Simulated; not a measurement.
# Cu: a response run at many settings, part 3 of 4

The task, for Cu: find the equilibrium cell, tighten the relaxation for response calculations and vary one setting at a time.

DFT LDA, scalar-relativistic, plane waves, PAW. The steps go on from the part before.

## Step 4: A further run, with the input changed

The input, input.yaml:

```yaml
crystal:
  lattice:
    - [-1.4275229678, 1.4275229678, 1.3411469825]
    - [1.4275229678, -1.4275229678, 1.3411469825]
    - [1.4275229678, 1.4275229678, -1.3411469825]
  atoms:
    - { symbol: Cu, position: [0.0, 0.0, 0.0] }
basis:
  ecutwfc: 420
kpoints:
  mp_grid: { grid: [1, 1, 1] }
hamiltonian:
  xc: lda
scf:
  occupations: { method: gaussian, width: 0.1 }
  max_iter: 50
output:
  forces: true
  eigenvalues: true
  stress: true
```

Run with:

```console
> dft run input.yaml --threads 1 --pin off --max-ram 3072MiB --backend cpu --events-out ev --progress --plain --runs-dir out
```

The log of the run, shortened:

```text
Warning: RAYON_NUM_THREADS=1 ignored (pool sized by the plan → 1); use --threads N
[...]
Pseudopotentials: kind: paw
Pseudopotential: Cu, paw, valence charge 19, recommended cutoff 420 eV (normal), Cu.paw
Functional definition: SPW92
[...]
Crystal: 1 atoms, lattice volume = 10.932 Å³
Basis set: ecut = 420 eV, 209 PW (Γ)
Bands: 14, of which v1, the nominal top of the filled ones, is band 10 counted from 1 (9 counted from 0)
Symmetry: 16 space group operations
[...]
Fermi energy:    14.703784 eV
[...]
--- Forces (eV/Å), atoms counted from 1 ---
  atom   1  Cu     0.00000000    -0.00000000    -0.00000000
[...]
--- Stress (GPa, compression-positive) ---
      -86.279265      -0.000000      -0.000000
       -0.000000     -86.279265       0.000000
        0.000000      -0.000000     -77.908692
  P = ⅓ Tr σ = -83.4891 GPa (-834.891 kbar)
--- Band table (eV) ---
  k-point 0: bands = ["-95.2021", "-52.9645", "-52.9645", "-52.6878", "8.1450", "13.5174", "13.9284", "13.9284", "14.6471", "14.6644", "43.5196", "43.5196", "45.2680", "47.4262"]
```

Wall time 0.35 s (1 thread of Intel Xeon at 2.70GHz, shared host); peak memory 0.26 GiB.

## Step 5: Checking the result

This run ends as converged. It gives a pressure of -83 GPa, far from the sound run.

Look at the input: kpoints.mp_grid.grid is [1, 1, 1]. The zone is sampled at a single point, which suits only large cells or molecules.

The way back: set kpoints.mp_grid.grid to [20, 20, 20].

| run | ending | energy change | pressure (GPa) | gap (eV) | force (eV/Å) | cycles | time |
| --- | --- | --- | --- | --- | --- | --- | --- |
| step 3 | converged | 0 | 0.0 | 0.00 | 0.00 | - | 43 s |
| altered | converged | -10.30 eV/atom | -83.5 | 0.00 | 0.00 | 12 | 0.35 s |

Changing the k-point mesh moves the energy by -10.30 eV/atom, and the pressure goes from 0.0 to -83.5 GPa. The energy is not variational in the mesh, so the sign tells nothing.

## Step 6: A stricter relaxation, with the smearing for a metal

The response runs start from a cell at rest, found with their own mesh and filling of the bands.

The input, input.yaml:

```yaml
crystal:
  lattice:
    - [-1.4275229678, 1.4275229678, 1.3411469825]
    - [1.4275229678, -1.4275229678, 1.3411469825]
    - [1.4275229678, 1.4275229678, -1.3411469825]
  atoms:
    - { symbol: Cu, position: [0.0, 0.0, 0.0] }
basis:
  ecutwfc: 420
kpoints:
  mp_grid: { grid: [24, 24, 24] }
hamiltonian:
  xc: lda
scf:
  occupations: { method: fermi_dirac, width: 0.15 }
output:
  forces: true
  stress: true
  eigenvalues: true
relax:
  adjacent_minimum: "off"
  f_tol: 0.001
  max_steps: 60
  cell: { stress_tol: 0.01 }
```

Run with:

```console
> dft run input.yaml --threads 1 --pin off --max-ram 3072MiB --backend cpu --events-out ev --progress --plain --runs-dir out
```

The log of the run, shortened:

```text
Warning: RAYON_NUM_THREADS=1 ignored (pool sized by the plan → 1); use --threads N
[...]
[... 3 set-up lines as earlier in the session ...]
[...]
Crystal: 1 atoms, lattice volume = 10.932 Å³
Basis set: ecut = 420 eV, 209 PW (Γ)
Bands: 14, of which v1, the nominal top of the filled ones, is band 10 counted from 1 (9 counted from 0)
[... 1 set-up line as earlier in the session ...]
[...]
--- Relaxed structure (3 steps of the walk, 3 accepted, 1 SCFs on fresh bases) ---
  F+E_penalty+E_count = -6555.69236349 eV   max|allowed force component| = 0.000e0 eV/Å   (the final SCF, on the basis selected at the relaxed cell)
  cell:  # Å, volume = 10.9382 Å³
    - [-1.4278343440116812, 1.4278343440116812, 1.3413077448531658]
    - [1.4278343440116812, -1.4278343440116812, 1.3413077448531658]
    - [1.4278343440116812, 1.4278343440116812, -1.3413077448531658]
  atoms:
    - { symbol: Cu, position: [0.0, 0.0, 0.0] }
```

Wall time 39 s (1 thread of Intel Xeon at 2.70GHz, shared host); peak memory 0.51 GiB.

Step by step:

```
step  energy from step 1 (eV/cell)  largest force component (eV/Å)  pressure (GPa)  volume (Å³)
   1                        0.0000                          0.0000            0.10        10.93
   2                        0.0000                          0.0000            0.05        10.93
   3                        0.0000                          0.0000            0.00        10.94
   4                        0.0000                          0.0000            0.00        10.94
```

Step 1 is the start. Step 4 repeats the geometry before it on a plane-wave basis chosen anew for that cell, so its energy need not be comparable with the rows above.

Lengths and angles in the start's conventional setting:

|  | before | after | change |
| --- | --- | --- | --- |
| a (Å) | 2.855 | 2.856 | 0.0 % |
| b (Å) | 2.855 | 2.856 | 0.0 % |
| c (Å) | 2.682 | 2.683 | 0.0 % |
| volume (Å³/atom) | 10.93 | 10.94 | +0.1 % |
| shortest distance (Å) | 2.424 | 2.424 | 0.0 % |
| space group (0.01 Å) | I4/mmm | I4/mmm | same |

Forces and stress were held to the start's 16 operations: a distortion of lower symmetry was not tested.

## Step 7: Changed: dispersion d3bj, occupations.width 0.05, preconditioner kerker

The input, input.yaml:

```yaml
crystal:
  lattice:
    - [-1.427834344, 1.427834344, 1.3413077449]
    - [1.427834344, -1.427834344, 1.3413077449]
    - [1.427834344, 1.427834344, -1.3413077449]
  atoms:
    - { symbol: Cu, position: [0.0, 0.0, 0.0] }
basis:
  ecutwfc: 420
kpoints:
  mp_grid: { grid: [24, 24, 24] }
hamiltonian:
  xc: lda
  dispersion: d3bj
scf:
  occupations: { method: fermi_dirac, width: 0.05 }
  mixing: { preconditioner: kerker }
output:
  forces: true
  eigenvalues: true
  stress: true
```

Run with:

```console
> dft run input.yaml --threads 1 --pin off --max-ram 3072MiB --backend cpu --events-out ev --progress --plain --runs-dir out
```

The log of the run, shortened:

```text
Warning: the engine holds no damping parameters fitted to this dispersion correction and functional, so the run takes those fitted to pbe (hamiltonian.dispersion, under Limitations)
Warning: RAYON_NUM_THREADS=1 ignored (pool sized by the plan → 1); use --threads N
[...]
[... 3 set-up lines as earlier in the session ...]
[...]
Crystal: 1 atoms, lattice volume = 10.938 Å³
Basis set: ecut = 420 eV, 209 PW (Γ)
[...]
Entropy (-TS):   -0.002975 eV (-2.975 meV/atom)
Fermi energy:    18.061421 eV
[...]
--- Forces (eV/Å), atoms counted from 1 ---
  atom   1  Cu     0.00000000     0.00000000     0.00000000
[...]
--- Stress (GPa, compression-positive) ---
       -9.785574       0.000000       0.000000
        0.000000      -9.785574      -0.000000
        0.000000       0.000000      -9.703691
  P = ⅓ Tr σ = -9.7583 GPa (-97.583 kbar)
--- Band table (eV; the first three rows and the last of 1063) ---
  k-point 0: bands = ["-93.9024", "-51.6351", "-51.6300", "-51.6300", "8.0263", "14.4845", "14.7719", "14.7719", "15.6584", "15.9650", "43.2459", "43.2459", "45.0212", "47.4716"]
[...]
```

It took 11 s on 1 thread of Intel Xeon at 2.70GHz, shared host; peak memory 0.47 GiB.

| run | ending | energy change | pressure (GPa) | gap (eV) | force (eV/Å) | cycles | time |
| --- | --- | --- | --- | --- | --- | --- | --- |
| step 6 | converged | 0 | 0.0 | 0.00 | 0.00 | 27 | 39 s |
| variant | converged | -630.5 meV/atom (σ→0) (offset of the dispersion model) | -9.8 | 0.00 | 0.00 | 7 | 11 s |

Changing the dispersion term, smearing and mixing moves the energy by -630.5 meV/atom (σ→0 values), and the pressure goes from 0.0 to -9.8 GPa.

## Step 8: The reference run: elastic constants

The input, input.yaml:

```yaml
crystal:
  lattice:
    - [-1.427834344, 1.427834344, 1.3413077449]
    - [1.427834344, -1.427834344, 1.3413077449]
    - [1.427834344, 1.427834344, -1.3413077449]
  atoms:
    - { symbol: Cu, position: [0.0, 0.0, 0.0] }
basis:
  ecutwfc: 420
kpoints:
  mp_grid: { grid: [24, 24, 24] }
hamiltonian:
  xc: lda
scf:
  occupations: { method: fermi_dirac, width: 0.15 }
output:
  forces: true
  stress: true
  eigenvalues: true
elastic:
  mode: relaxed_ion
  stencil: two_point
```

Run with:

```console
> dft run input.yaml --threads 1 --pin off --max-ram 3072MiB --backend cpu --events-out ev --progress --plain --runs-dir out
```

The log of the run, shortened:

```text
Warning: RAYON_NUM_THREADS=1 ignored (pool sized by the plan → 1); use --threads N
[...]
[... 3 set-up lines as earlier in the session ...]
[...]
Crystal: 1 atoms, lattice volume = 10.938 Å³
Basis set: ecut = 420 eV, 209 PW (Γ)
Bands: 14, of which v1, the nominal top of the filled ones, is band 10 counted from 1 (9 counted from 0)
[... 1 set-up line as earlier in the session ...]
[...]
     2.000e-3       0.2265       -6555.6923482       4  669243    228   relax 0 steps, max|allowed force component| 0.00e0 eV/Å
  strain η (Voigt 12):  stress-route row diagonal C_66 = 133.75 GPa, energy-path curvature d²(F+E_count+ΔE)/dδ²/Ω₀ = 133.72 GPa
         δ    σ_12 (GPa)             F (eV)   n_scf  n_hpsi   n_pw
    -2.000e-3      -0.2675       -6555.6923451       6  531373    228   relax 0 steps, max|allowed force component| 0.00e0 eV/Å
     2.000e-3       0.2675       -6555.6923451       4  394128    228   relax 0 steps, max|allowed force component| 0.00e0 eV/Å
```

Wall time 2.5 min (1 thread of Intel Xeon at 2.70GHz, shared host); peak memory 0.9 GiB.

## Step 9: The same with collinear spin with fixed occupations

Changes to input.yaml since step 8:

```diff
@@ -6,3 +6,3 @@
   atoms:
-    - { symbol: Cu, position: [0.0, 0.0, 0.0] }
+    - { symbol: Cu, position: [0.0, 0.0, 0.0], spin: 1.0 }
 basis:
@@ -14,3 +14,4 @@
 scf:
-  occupations: { method: fermi_dirac, width: 0.15 }
+  occupations: { method: fixed }
+  max_iter: 80
 output:
@@ -19,2 +20,5 @@
   eigenvalues: true
+  populations: true
+magnetization:
+  spin_polarized: true
 elastic:
```

Run with:

```console
> dft run input.yaml --threads 1 --pin off --max-ram 3072MiB --backend cpu --events-out ev --progress --plain --runs-dir out
```

The log of the run:

```text
Error: inconsistent input (scf.occupations.method, magnetization): a σ = 0 step fill (method: fixed, or a smearing width below the step floor) cannot realise an odd electron count (19) without a locked total moment — the per-k integer fill puts the same N_el/2 bands in each spin channel; set magnetization.spin_polarized: true with magnetization.spin_locking.lock_magnetization: hard and an odd magnetization.initial_magnetization (the unpaired electron then fills one channel), or use a smearing method with a finite width, such as fermi_dirac
```

Wall time 0.12 s (1 thread of Intel Xeon at 2.70GHz, shared host); peak memory 0.083 GiB.

The input was turned down before any cycle.

## Step 10: Trial: k mesh 28×28×28

The input, input.yaml:

```yaml
crystal:
  lattice:
    - [-1.427834344, 1.427834344, 1.3413077449]
    - [1.427834344, -1.427834344, 1.3413077449]
    - [1.427834344, 1.427834344, -1.3413077449]
  atoms:
    - { symbol: Cu, position: [0.0, 0.0, 0.0] }
basis:
  ecutwfc: 420
kpoints:
  mp_grid: { grid: [28, 28, 28] }
hamiltonian:
  xc: lda
scf:
  occupations: { method: fermi_dirac, width: 0.15 }
output:
  forces: true
  stress: true
  eigenvalues: true
elastic:
  mode: relaxed_ion
  stencil: two_point
```

Run with:

```console
> dft run input.yaml --threads 1 --pin off --max-ram 3072MiB --backend cpu --events-out ev --progress --plain --runs-dir out
```

The log of the run, shortened:

```text
Warning: RAYON_NUM_THREADS=1 ignored (pool sized by the plan → 1); use --threads N
[...]
[... 3 set-up lines as earlier in the session ...]
[...]
Crystal: 1 atoms, lattice volume = 10.938 Å³
Basis set: ecut = 420 eV, 209 PW (Γ)
Bands: 14, of which v1, the nominal top of the filled ones, is band 10 counted from 1 (9 counted from 0)
[... 1 set-up line as earlier in the session ...]
[...]
     2.000e-3       0.2291       -6555.6925120       4  1056415    228   relax 0 steps, max|allowed force component| 0.00e0 eV/Å
  strain η (Voigt 12):  stress-route row diagonal C_66 = 134.53 GPa, energy-path curvature d²(F+E_count+ΔE)/dδ²/Ω₀ = 134.50 GPa
         δ    σ_12 (GPa)             F (eV)   n_scf  n_hpsi   n_pw
    -2.000e-3      -0.2691       -6555.6925092       6  834976    228   relax 0 steps, max|allowed force component| 0.00e0 eV/Å
     2.000e-3       0.2691       -6555.6925092       4  610246    228   relax 0 steps, max|allowed force component| 0.00e0 eV/Å
```

It took 4.3 min on 1 thread of Intel Xeon at 2.70GHz, shared host; peak memory 1.2 GiB.

(Part 3 of 4 ends here.)
